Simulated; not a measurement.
# CH₅AlBNO: one molecule under many settings

Aim: run CH₅AlBNO under a spread of inputs, and see what each costs and gives.

The runs use an electronic-structure code, Gaussian basis; the settings change from run to run.

### Step 1. The relaxed structure

The geometry comes from an earlier relaxation with PBE0-D4 in a triple-zeta def2 set; it is a stationary point, not always the lowest conformer.

SMILES `N[BH][Al]1[CH2][O]1`, 10 atoms, charge 0, spin multiplicity 1.

Atoms are counted from 1 here; the program's logs count them from 0.

Bond lengths: N1–B2 1.385 Å, N1–H6 1.008 Å, N1–H7 1.006 Å, B2–Al3 2.119 Å, B2–H8 1.200 Å, Al3–C4 1.895 Å, Al3–O5 1.720 Å, C4–O5 1.474 Å, C4–H9 1.091 Å, C4–H10 1.091 Å. Angles: B2–N1–H6 122.3°, B2–N1–H7 124.9°, H6–N1–H7 112.8°, N1–B2–Al3 123.6°, N1–B2–H8 116.8°, Al3–B2–H8 119.6°, B2–Al3–C4 172.0°, B2–Al3–O5 140.1°, C4–Al3–O5 47.8°, Al3–C4–O5 59.9°, Al3–C4–H9 123.4°, Al3–C4–H10 123.6°, O5–C4–H9 112.7°, O5–C4–H10 112.7°, H9–C4–H10 111.0°, Al3–O5–C4 72.3°.

### Step 2. MP2/pcseg-2

Options: charge -1, multiplicity 2, correlated electrons set to outside_noble_gas.

in.yaml reads:

```yaml
crystal:
  periodic: [false, false, false]
  atoms:
    - {symbol: N, position_ang: [-1.733462, -1.681461, 0.263282]}
    - {symbol: B, position_ang: [-0.397377, -1.411589, 0.508625]}
    - {symbol: Al, position_ang: [0.551257, 0.401107, -0.041354]}
    - {symbol: C, position_ang: [1.426628, 2.065807, -0.273242]}
    - {symbol: O, position_ang: [1.145835, 1.209051, -1.438871]}
    - {symbol: H, position_ang: [-2.167777, -2.548393, 0.540145]}
    - {symbol: H, position_ang: [-2.367238, -1.062843, -0.213576]}
    - {symbol: H, position_ang: [0.230149, -2.258757, 1.081914]}
    - {symbol: H, position_ang: [0.900149, 3.020808, -0.315630]}
    - {symbol: H, position_ang: [2.494936, 2.215171, -0.108391]}
basis:
  gaussian: {orbitals: pcseg-2}
total_charge: -1
magnetization: {spin_polarized: true, initial_magnetization: 1}
hamiltonian: {xc: {name: HF}}
correlation: {method: mp2, electrons: outside_noble_gas}
output: {forces: true}
```

Started as:

```
> dft run in.yaml --threads 2 --pin off --events-out ev --progress --plain --max-ram 4352MiB
```

Standard output, cut to the lines that bear on the results:

```text
Functional definition: HF
  name "HF"
  cite "Fock, Z. Phys. 61, 126 (1930) doi:10.1007/BF01340294"
  parent pbe
[...]
1343 factors; integrals over basis functions are off by at most 1.2e-3 eV
[...]
mean field -11883.98624664 eV, -436.7284393088 hartree, gradient 2.6e-6 eV, S^2 0.765340; 8 other end points of the search recorded, 0 dependent functions left out
9 core orbitals not correlated: weight in the atoms' cores, before any rotation towards them, 1.000 or more for the frozen orbitals, at most 0.000 for the correlated occupied ones
reference -11883.98624664 eV, -436.7284393088 hartree; 14, 13 occupied and 201, 202 virtual orbitals, 1343 factors
second order -21.61611877 eV of doubles, -0.00000000 eV of singles
[...]
Total energy: -11905.60236541 eV, -437.5228170217 hartree
Atom 0 at    -1.733462    -1.681461     0.263282 Å, force    -2.392311    -0.795403    -0.473210 eV/Å
Atom 1 at    -0.397377    -1.411589     0.508625 Å, force     2.487950     1.128446     0.161762 eV/Å
Atom 2 at     0.551257     0.401107    -0.041354 Å, force    -0.938115    -1.537954     0.830289 eV/Å
Atom 3 at     1.426628     2.065807    -0.273242 Å, force     0.538150     0.388298     0.450776 eV/Å
Atom 4 at     1.145835     1.209051    -1.438871 Å, force     0.078530     0.524429    -1.025650 eV/Å
Atom 5 at    -2.167777    -2.548393     0.540145 Å, force     0.071378     0.173309    -0.105219 eV/Å
Atom 6 at    -2.367238    -1.062843    -0.213576 Å, force     0.146036    -0.074078     0.087455 eV/Å
Atom 7 at     0.230149    -2.258757     1.081914 Å, force    -0.090070    -0.019987     0.285784 eV/Å
Atom 8 at     0.900149     3.020808    -0.315630 Å, force     0.091838     0.040365    -0.034503 eV/Å
Atom 9 at     2.494936     2.215171    -0.108391 Å, force     0.006615     0.172575    -0.177483 eV/Å
Dipole moment:    -0.447232    -0.035914     0.038646 e Å
```

It took 44 s on 2 threads of Arm Neoverse V1, shared host; peak memory 0.99 GiB.

Largest force 2.737 eV/Å, ⟨S²⟩ 0.765.

### Step 3. r2SCANh/def2-TZVPD

This run has density fitting with def2-universal-jkfit, the search for lower states set to full.

Edit in.yaml of step 2 so:

```diff
@@ -14,7 +14,5 @@
 basis:
-  gaussian: {orbitals: pcseg-2}
-total_charge: -1
-magnetization: {spin_polarized: true, initial_magnetization: 1}
-hamiltonian: {xc: {name: HF}}
-correlation: {method: mp2, electrons: outside_noble_gas}
+  gaussian: {orbitals: def2-TZVPD, fitting: {mean_field: def2-universal-jkfit}}
+hamiltonian: {xc: {name: r2SCANh}}
+scf: {lower_state_search: full}
 output: {forces: true}
```

The command is unchanged.

Standard output, cut to the lines that bear on the results:

```text
Functional definition: r2SCANh
  name "r2SCANh"
  cite "Bursch, Neugebauer, Ehlert & Grimme, J. Chem. Phys. 156, 134105 (2022) doi:10.1063/5.0086040"
  cite "Furness, Kaplan, Ning, Perdew & Sun, J. Phys. Chem. Lett. 11, 8208 (2020) doi:10.1021/acs.jpclett.0c02405"
  cite "Furness, Kaplan, Ning, Perdew & Sun, J. Phys. Chem. Lett. 11, 9248 (2020) doi:10.1021/acs.jpclett.0c03077"
  parent r2scan
[...]
522 factors; integrals over basis functions are off by at most 8.8e-1 eV
[...]
mean field -11927.03884564 eV, -438.3105931399 hartree, gradient 8.8e-6 eV, S^2 0.000000; 0 other end points of the search recorded, 0 dependent functions left out
[...]
reference -11927.03886427 eV, -438.3105938246 hartree; 22, 22 occupied and 217, 217 virtual orbitals, 522 factors
Total energy: -11927.03886427 eV, -438.3105938246 hartree
Atom 0 at    -1.733462    -1.681461     0.263282 Å, force    -0.096058    -0.033657    -0.006390 eV/Å
Atom 1 at    -0.397377    -1.411589     0.508625 Å, force     0.105691     0.007922     0.003259 eV/Å
Atom 2 at     0.551257     0.401107    -0.041354 Å, force    -0.017937    -0.014605     0.023188 eV/Å
Atom 3 at     1.426628     2.065807    -0.273242 Å, force     0.052358     0.143076     0.156778 eV/Å
Atom 4 at     1.145835     1.209051    -1.438871 Å, force    -0.015190    -0.075128    -0.121443 eV/Å
Atom 5 at    -2.167777    -2.548393     0.540145 Å, force     0.001161     0.039641    -0.013913 eV/Å
Atom 6 at    -2.367238    -1.062843    -0.213576 Å, force     0.019872    -0.038107     0.021649 eV/Å
Atom 7 at     0.230149    -2.258757     1.081914 Å, force    -0.030851     0.021163    -0.017990 eV/Å
Atom 8 at     0.900149     3.020808    -0.315630 Å, force     0.023003    -0.042677    -0.017451 eV/Å
Atom 9 at     2.494936     2.215171    -0.108391 Å, force    -0.042049    -0.007628    -0.027687 eV/Å
Dipole moment:    -0.679760    -0.533668     0.398570 e Å
```

It took 18 s on 2 threads of Arm Neoverse V1, shared host.

Largest force 0.219 eV/Å, dipole 4.57 D.

### Step 4. B97M-V/6-31++G**

This run has the search for lower states set to off.

Edit in.yaml of step 3 so:

```diff
@@ -14,5 +14,4 @@
 basis:
-  gaussian: {orbitals: def2-TZVPD, fitting: {mean_field: def2-universal-jkfit}}
-hamiltonian: {xc: {name: r2SCANh}}
-scf: {lower_state_search: full}
-output: {forces: true}
+  gaussian: {orbitals: "6-31++G**"}
+hamiltonian: {xc: {name: B97M-V}}
+scf: {lower_state_search: off}
```

Launched as before.

Standard output, cut to the lines that bear on the results:

```text
Functional definition: B97M-V
  name "B97M-V"
  cite "Mardirossian & Head-Gordon, J. Chem. Phys. 142, 074111 (2015) doi:10.1063/1.4907719"
  cite "Becke, J. Chem. Phys. 107, 8554 (1997) doi:10.1063/1.475007"
  cite "Vydrov & Van Voorhis, J. Chem. Phys. 133, 244103 (2010) doi:10.1063/1.3521275"
  # Of w^i u^j: cxij and so on, Table III.
[...]
  gx(w, u) = cx00 + cx01*u + cx02*u^2 + (cx10 + cx11*u)*w
  gss(w, u) = css00 + css02*u^2 + css10*w + (css32*w^3 + css42*w^4)*u^2
  gos(w, u) = cos00 + cos01*u + cos03*u^3 + cos10*w + cos32*w^3*u^2
[...]
      + integral(e_c_pw_mod_opposite_spin*gos(b97_w_opposite, b97_u_opposite)) + vv10(b, c)
[...]
1256 factors; their error is unknown
[...]
mean field -11926.42134277 eV, -438.2879003280 hartree, gradient 4.4e-6 eV, S^2 0.000000; 0 other end points of the search recorded, 0 dependent functions left out
reference -11926.42148403 eV, -438.2879055194 hartree; 22, 22 occupied and 107, 107 virtual orbitals, 1256 factors
Total energy: -11926.42148403 eV, -438.2879055194 hartree
Checks for a lower state left out: stability, starts, cluster_reference, orbital_swaps, neighbouring_geometries, increment
```

Wall time 4.8 s (2 threads of Arm Neoverse V1, shared host).

### Step 5. revPBE0/cc-pVDZ

Options: multiplicity 3, restricted open-shell orbitals, density fitting with def2-universal-jkfit, a grid of angular degree 23, relativity set to scalar.

Edit in.yaml of step 4 so:

```diff
@@ -14,4 +14,5 @@
 basis:
-  gaussian: {orbitals: "6-31++G**"}
-hamiltonian: {xc: {name: B97M-V}}
-scf: {lower_state_search: off}
+  gaussian: {orbitals: cc-pVDZ, fitting: {mean_field: def2-universal-jkfit}, final_grid: {core_spheres: 8, valence_spheres: 7, degree: 23}}
+magnetization: {spin_polarized: false, initial_magnetization: 2}
+hamiltonian: {xc: {name: revPBE0}, pseudopotentials: {relativity: scalar}}
+output: {forces: true}
```

The command is unchanged.

Standard output, cut to the lines that bear on the results:

```text
Functional definition: revPBE0
  name "revPBE0"
  cite "Zhang & Yang, Phys. Rev. Lett. 80, 890 (1998) doi:10.1103/PhysRevLett.80.890"
  cite "Adamo & Barone, J. Chem. Phys. 110, 6158 (1999) doi:10.1063/1.478522"
  cite "Perdew, Burke & Ernzerhof, Phys. Rev. Lett. 77, 3865 (1996) doi:10.1103/PhysRevLett.77.3865"
[...]
522 factors; integrals over basis functions are off by at most 2.4e-1 eV
[...]
mean field -11935.08362286 eV, -438.6062332499 hartree, gradient 1.0e-5 eV, S^2 2.000000; 8 other end points of the search recorded, 0 dependent functions left out
[...]
reference -11935.08366314 eV, -438.6062347300 hartree; 23, 21 occupied and 76, 78 virtual orbitals, 522 factors
Total energy: -11935.08366314 eV, -438.6062347300 hartree
Relativity: scalar
Atom 0 at    -1.733462    -1.681461     0.263282 Å, force    -0.557399     0.031816    -0.314232 eV/Å
Atom 1 at    -0.397377    -1.411589     0.508625 Å, force     1.156568     0.031602     0.161810 eV/Å
Atom 2 at     0.551257     0.401107    -0.041354 Å, force    -3.590250    -4.337383     2.095076 eV/Å
Atom 3 at     1.426628     2.065807    -0.273242 Å, force     2.046638     1.509136    -4.311246 eV/Å
Atom 4 at     1.145835     1.209051    -1.438871 Å, force     1.234734     3.081795     1.116285 eV/Å
Atom 5 at    -2.167777    -2.548393     0.540145 Å, force     0.005441    -0.202989     0.018901 eV/Å
Atom 6 at    -2.367238    -1.062843    -0.213576 Å, force    -0.165750     0.226689    -0.111412 eV/Å
Atom 7 at     0.230149    -2.258757     1.081914 Å, force     0.112196    -0.069335     0.422284 eV/Å
Atom 8 at     0.900149     3.020808    -0.315630 Å, force    -0.672425     0.012485     0.505410 eV/Å
Atom 9 at     2.494936     2.215171    -0.108391 Å, force     0.430246    -0.283818     0.417122 eV/Å
Dipole moment:    -0.032877     0.280206     0.100058 e Å
```

Run time: 9.5 s. Hardware: 2 threads of Arm Neoverse V1, shared host.

Largest force 6.008 eV/Å, dipole 1.44 D.

### Step 6. revPBE/pcseg-2

This run has D3(BJ) with three-body dispersion, relativity set to scalar.

Edit in.yaml of step 5 so:

```diff
@@ -14,5 +14,4 @@
 basis:
-  gaussian: {orbitals: cc-pVDZ, fitting: {mean_field: def2-universal-jkfit}, final_grid: {core_spheres: 8, valence_spheres: 7, degree: 23}}
-magnetization: {spin_polarized: false, initial_magnetization: 2}
-hamiltonian: {xc: {name: revPBE0}, pseudopotentials: {relativity: scalar}}
+  gaussian: {orbitals: pcseg-2}
+hamiltonian: {xc: {name: revPBE}, dispersion: d3bjatm, pseudopotentials: {relativity: scalar}}
 output: {forces: true}
```

Same command.

Standard output, cut to the lines that bear on the results:

```text
Functional definition: revPBE
  name "revPBE"
  cite "Zhang & Yang, Phys. Rev. Lett. 80, 890 (1998) doi:10.1103/PhysRevLett.80.890"
  cite "Perdew, Burke & Ernzerhof, Phys. Rev. Lett. 77, 3865 (1996) doi:10.1103/PhysRevLett.77.3865"
[...]
1164 factors; their error is unknown
[...]
mean field -11941.93214432 eV, -438.8579117714 hartree, gradient 3.2e-5 eV, S^2 0.000000; 0 other end points of the search recorded, 0 dependent functions left out
[...]
reference -11941.93222050 eV, -438.8579145710 hartree; 22, 22 occupied and 202, 202 virtual orbitals, 1164 factors
Total energy: -11942.33060728 eV, -438.8725550150 hartree
Relativity: scalar
Atom 0 at    -1.733462    -1.681461     0.263282 Å, force    -0.165066    -0.022380    -0.019444 eV/Å
Atom 1 at    -0.397377    -1.411589     0.508625 Å, force     0.454490     0.140705     0.008243 eV/Å
Atom 2 at     0.551257     0.401107    -0.041354 Å, force    -0.326983    -0.485202     0.548413 eV/Å
Atom 3 at     1.426628     2.065807    -0.273242 Å, force     0.137858     0.351020     0.311657 eV/Å
Atom 4 at     1.145835     1.209051    -1.438871 Å, force     0.097440    -0.066437    -0.917251 eV/Å
Atom 5 at    -2.167777    -2.548393     0.540145 Å, force    -0.179812    -0.293984     0.095872 eV/Å
Atom 6 at    -2.367238    -1.062843    -0.213576 Å, force    -0.234654     0.197728    -0.167825 eV/Å
Atom 7 at     0.230149    -2.258757     1.081914 Å, force     0.087286    -0.095763     0.072994 eV/Å
Atom 8 at     0.900149     3.020808    -0.315630 Å, force    -0.126147     0.231137     0.011110 eV/Å
Atom 9 at     2.494936     2.215171    -0.108391 Å, force     0.255588     0.043176     0.056233 eV/Å
Dipole moment:    -0.679280    -0.505499     0.371940 e Å
```

Run time: 4.3 s. Hardware: 2 threads of Arm Neoverse V1, shared host.

Largest force 0.925 eV/Å, dipole 4.44 D.

### Step 7. B2PLYP/ANO-RCC-VTZP

Options: high accuracy.

Edit in.yaml of step 6 so:

```diff
@@ -14,4 +14,4 @@
 basis:
-  gaussian: {orbitals: pcseg-2}
-hamiltonian: {xc: {name: revPBE}, dispersion: d3bjatm, pseudopotentials: {relativity: scalar}}
-output: {forces: true}
+  gaussian: {orbitals: ANO-RCC-VTZP}
+hamiltonian: {xc: {name: B2PLYP}}
+accuracy: high
```

Same command.

Standard output, cut to the lines that bear on the results:

```text
Functional definition: B2PLYP
  name "B2PLYP"
  cite "Grimme, J. Chem. Phys. 124, 034108 (2006) doi:10.1063/1.2148954"
  cite "Becke, Phys. Rev. A 38, 3098 (1988) doi:10.1103/PhysRevA.38.3098"
  cite "Lee, Yang & Parr, Phys. Rev. B 37, 785 (1988) doi:10.1103/PhysRevB.37.785"
[...]
4318 factors; integrals over basis functions are off by at most 3.2e-9 eV
[...]
mean field -11931.77233076 eV, -438.4845455098 hartree, gradient 7.3e-8 eV, S^2 0.000000; 0 other end points of the search recorded, 0 dependent functions left out
9 core orbitals not correlated: weight in the atoms' cores, before any rotation towards them, 1.000 or more for the frozen orbitals, at most 0.000 for the correlated occupied ones
reference -11931.77236532 eV, -438.4845467798 hartree; 13, 13 occupied and 202, 202 virtual orbitals, 4318 factors
second order -26.50602613 eV of doubles, -0.00000000 eV of singles
Total energy: -11938.92899238 eV, -438.7475479731 hartree
Relativity: scalar
```

Wall time 2.2 min (2 threads of Arm Neoverse V1, shared host); peak memory 1.7 GiB.

### Step 8. RPBE/def2-SVPD

Set apart from the defaults: a point charge of -1.00 e beside it, D3(BJ) with three-body dispersion, high accuracy.

Edit in.yaml of step 7 so:

```diff
@@ -14,4 +14,4 @@
 basis:
-  gaussian: {orbitals: ANO-RCC-VTZP}
-hamiltonian: {xc: {name: B2PLYP}}
+  gaussian: {orbitals: def2-SVPD, point_charges: [{charge: -1.00, position_ang: [7.168, 0.761, -0.306]}]}
+hamiltonian: {xc: {name: RPBE}, dispersion: d3bjatm}
 accuracy: high
```

Same command.

Standard output:

```text
Functional definition: RPBE
  name "RPBE"
  cite "Hammer, Hansen & Nørskov, Phys. Rev. B 59, 7413 (1999) doi:10.1103/PhysRevB.59.7413"
  cite "Perdew, Burke & Ernzerhof, Phys. Rev. Lett. 77, 3865 (1996) doi:10.1103/PhysRevLett.77.3865"
  parameter kappa = 0.804
  parameter beta = 0.06672455060314922
  exchange = rpbe_x(kappa = kappa, mu = beta*pi^2/3)
  correlation = pbe_c(beta = beta)
2983 factors; integrals over basis functions are off by at most 3.5e-9 eV
mean field evaluation 1: about -11905.6743 eV, gradient 8.5e1 eV
mean field evaluation 2: about -11739.0581 eV, gradient 2.3e2 eV
mean field evaluation 4: about -11921.4321 eV, gradient 2.5e1 eV
mean field evaluation 8: about -11922.5703 eV, gradient 1.1e0 eV
mean field evaluation 16: about -11922.5719 eV, gradient 3.6e-5 eV
mean field -11922.57194330 eV, -438.1464375069 hartree, gradient 1.0e-8 eV, S^2 0.000000; 0 other end points of the search recorded, 0 dependent functions left out
reference -11922.57194871 eV, -438.1464377057 hartree; 22, 22 occupied and 125, 125 virtual orbitals, 2983 factors
Total energy: -11923.58649883 eV, -438.1837217349 hartree
```

Wall time 10 s (2 threads of Arm Neoverse V1, shared host); peak memory 0.54 GiB.

### Step 9. B3LYP/x2c-TZVPPall

Edit in.yaml of step 8 so:

```diff
@@ -14,4 +14,3 @@
 basis:
-  gaussian: {orbitals: def2-SVPD, point_charges: [{charge: -1.00, position_ang: [7.168, 0.761, -0.306]}]}
-hamiltonian: {xc: {name: RPBE}, dispersion: d3bjatm}
-accuracy: high
+  gaussian: {orbitals: x2c-TZVPPall}
+hamiltonian: {xc: {name: B3LYP}}
```

Launched as before.

Standard output, cut to the lines that bear on the results:

```text
Functional definition: B3LYP
  name "B3LYP"
  cite "Stephens, Devlin, Chabalowski & Frisch, J. Phys. Chem. 98, 11623 (1994) doi:10.1021/j100096a001"
  cite "Becke, Phys. Rev. A 38, 3098 (1988) doi:10.1103/PhysRevA.38.3098"
  cite "Lee, Yang & Parr, Phys. Rev. B 37, 785 (1988) doi:10.1103/PhysRevB.37.785"
  cite "Vosko, Wilk & Nusair, Can. J. Phys. 58, 1200 (1980) doi:10.1139/p80-159"
[...]
1237 factors; their error is unknown
[...]
mean field -11946.85040847 eV, -439.0386546453 hartree, gradient 1.7e-5 eV, S^2 0.000000; 0 other end points of the search recorded, 0 dependent functions left out
reference -11946.85070083 eV, -439.0386653894 hartree; 22, 22 occupied and 214, 214 virtual orbitals, 1237 factors
Total energy: -11946.85070083 eV, -439.0386653894 hartree
Relativity: scalar
```

It took 4.3 s on 2 threads of Arm Neoverse V1, shared host.

### Step 10. BHLYP/6-31G

Set apart from the defaults: charge -1, multiplicity 2, restricted open-shell orbitals, atoms shaken by 0.03 Å, density fitting with cc-pVTZ-jkfit, a grid of angular degree 23, D4 dispersion, the search for lower states set to off.

in.yaml reads:

```yaml
crystal:
  periodic: [false, false, false]
  atoms:
    - {symbol: N, position_ang: [-1.743056, -1.697790, 0.257548]}
    - {symbol: B, position_ang: [-0.356465, -1.433891, 0.479485]}
    - {symbol: Al, position_ang: [0.526584, 0.433113, -0.057745]}
    - {symbol: C, position_ang: [1.384227, 2.062545, -0.281180]}
    - {symbol: O, position_ang: [1.170378, 1.209065, -1.474435]}
    - {symbol: H, position_ang: [-2.160481, -2.591080, 0.539659]}
    - {symbol: H, position_ang: [-2.334667, -1.101947, -0.164904]}
    - {symbol: H, position_ang: [0.230981, -2.283773, 1.098816]}
    - {symbol: H, position_ang: [0.866853, 3.053076, -0.330719]}
    - {symbol: H, position_ang: [2.494394, 2.201877, -0.086956]}
basis:
  gaussian: {orbitals: 6-31G, fitting: {mean_field: cc-pVTZ-jkfit}, final_grid: {core_spheres: 8, valence_spheres: 7, degree: 23}}
total_charge: -1
magnetization: {spin_polarized: false, initial_magnetization: 1}
hamiltonian: {xc: {name: BHLYP}, dispersion: d4}
scf: {lower_state_search: off}
```

Same command.

Standard output, cut to the lines that bear on the results:

```text
Functional definition: BHLYP
  name "BHLYP"
  cite "Becke, J. Chem. Phys. 98, 1372 (1993) doi:10.1063/1.464304"
  cite "Becke, Phys. Rev. A 38, 3098 (1988) doi:10.1103/PhysRevA.38.3098"
  cite "Lee, Yang & Parr, Phys. Rev. B 37, 785 (1988) doi:10.1103/PhysRevB.37.785"
[...]
587 factors; integrals over basis functions are off by at most 2.6e-3 eV
[...]
mean field -11921.97320588 eV, -438.1244343124 hartree, gradient 4.0e-6 eV, S^2 0.750000; 0 other end points of the search recorded, 0 dependent functions left out
reference -11921.97337567 eV, -438.1244405521 hartree; 23, 22 occupied and 36, 37 virtual orbitals, 587 factors
Total energy: -11922.20818566 eV, -438.1330696602 hartree
Checks for a lower state left out: stability, starts, cluster_reference, orbital_swaps, neighbouring_geometries, increment
```

Wall time 0.7 s (2 threads of Arm Neoverse V1, shared host).

### Step 11. All runs side by side

```csv
level,charge,multiplicity,geometry,functions,energy (eV),time
MP2/pcseg-2,-1,2,relaxed,224,-11905.602,44 s
r2SCANh/def2-TZVPD,0,1,relaxed,239,-11927.039,18 s
B97M-V/6-31++G**,0,1,relaxed,129,-11926.421,4.8 s
revPBE0/cc-pVDZ,0,3,relaxed,99,-11935.084,9.5 s
revPBE/pcseg-2,0,1,relaxed,224,-11942.331,4.3 s
B2PLYP/ANO-RCC-VTZP,0,1,relaxed,224,-11938.929,2.2 min
RPBE/def2-SVPD,0,1,"relaxed, point charge",147,-11923.586,10 s
B3LYP/x2c-TZVPPall,0,1,relaxed,236,-11946.851,4.3 s
BHLYP/6-31G,-1,2,shaken,59,-11922.208,0.7 s
```

### Step 12. What came out

| quantity | value |
| --- | --- |
| runs | 9 |
| quickest | BHLYP/6-31G, 0.7 s |
| slowest | B2PLYP/ANO-RCC-VTZP, 2.2 min |
| spread of total energies, same state and geometry | 20.4 eV |
| dipole, same state and geometry | 4.44 to 4.57 D |

Run time spans a factor of 186, from BHLYP/6-31G to B2PLYP/ANO-RCC-VTZP. The jobs differ in tasks and options as well as level. Total energies at one charge and spin differ by 20 eV between levels, so only differences within one level mean anything. Some of these runs are scalar-relativistic and others not, which shifts the totals of all-electron atoms past neon by eV; core potentials, where a basis has them, take the core out of the total altogether. At the PBE0-D4/def2-TZVP geometry and in the same state, runs without warnings or point charges leave forces up to 0.92 eV/Å (revPBE/pcseg-2).
